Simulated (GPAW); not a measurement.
HfMoC2:

```
Hf Mo C
1.0
     3.19142    0.00000    0.00000
     0.00000    3.19142    0.00000
     0.00000    0.00000    4.48516
Hf Mo C
1 1 2
Direct
  0.00000 0.00000 0.00000
  0.50000 0.50000 0.50000
  0.50000 0.50000 0.00000
  0.00000 0.00000 0.50000
```

The cell comes from a database or a generator and needn't be the stable form of this composition.

| Quantity | Value |
| --- | --- |
| Program | GPAW 26.7.0 |
| Task | relaxation of cell and atoms |
| Functional | PBEsol |
| Dispersion | D3(BJ)+ATM |
| Potentials or basis | PAW data sets generated in the run's folder for this functional |
| Cutoff | 800 eV |
| Basis | pw |
| k mesh | 6 × 6 × 5 |
| Occupations | fermi-dirac, width 0.05 eV |
| Spin | no spin polarisation |

At the start: pressure -12.1 GPa; volume 11.42 Å³/atom.

Task: How do energy, volume and symmetry change on relaxing?

Result: Over 4 steps the energy falls by 17.8 meV/atom and the volume is 10.95 Å³/atom (-4.2 %); space group P4/mmm (No. 123, to 0.05 Å).

Step by step:
```csv
step,energy change (eV),largest force (eV/Å),pressure (GPa),volume (Å³)
1,0.0000,0.0000,-12.06,45.68
2,-0.0277,0.0000,-9.63,45.26
3,-0.0709,0.0000,0.50,43.71
4,-0.0711,0.0000,-0.02,43.78
```

Final structure:
```cif
data_structure
_symmetry_space_group_name_H-M 'P 1'
_symmetry_Int_Tables_number 1
_cell_length_a 3.1469
_cell_length_b 3.1469
_cell_length_c 4.4210
_cell_angle_alpha 90.000
_cell_angle_beta 90.000
_cell_angle_gamma 90.000
_cell_volume 43.78
loop_
_atom_site_label
_atom_site_type_symbol
_atom_site_fract_x
_atom_site_fract_y
_atom_site_fract_z
_atom_site_occupancy
Hf1 Hf 0.00000 0.00000 0.00000 1
Mo1 Mo 0.50000 0.50000 0.50000 1
C1 C 0.50000 0.50000 0.00000 1
C2 C 0.00000 0.00000 0.50000 1
```

Caveat: the real-space grid changes only in steps as the cell moves; pairwise dispersion overbinds metals, which lowers pressure and volume.

Run time: the GPAW run behind this (4 atoms in its input) took 2.8 min of wall time on one thread of Intel Xeon Platinum 8488C (Sapphire Rapids). The host was shared, so the time is rough.
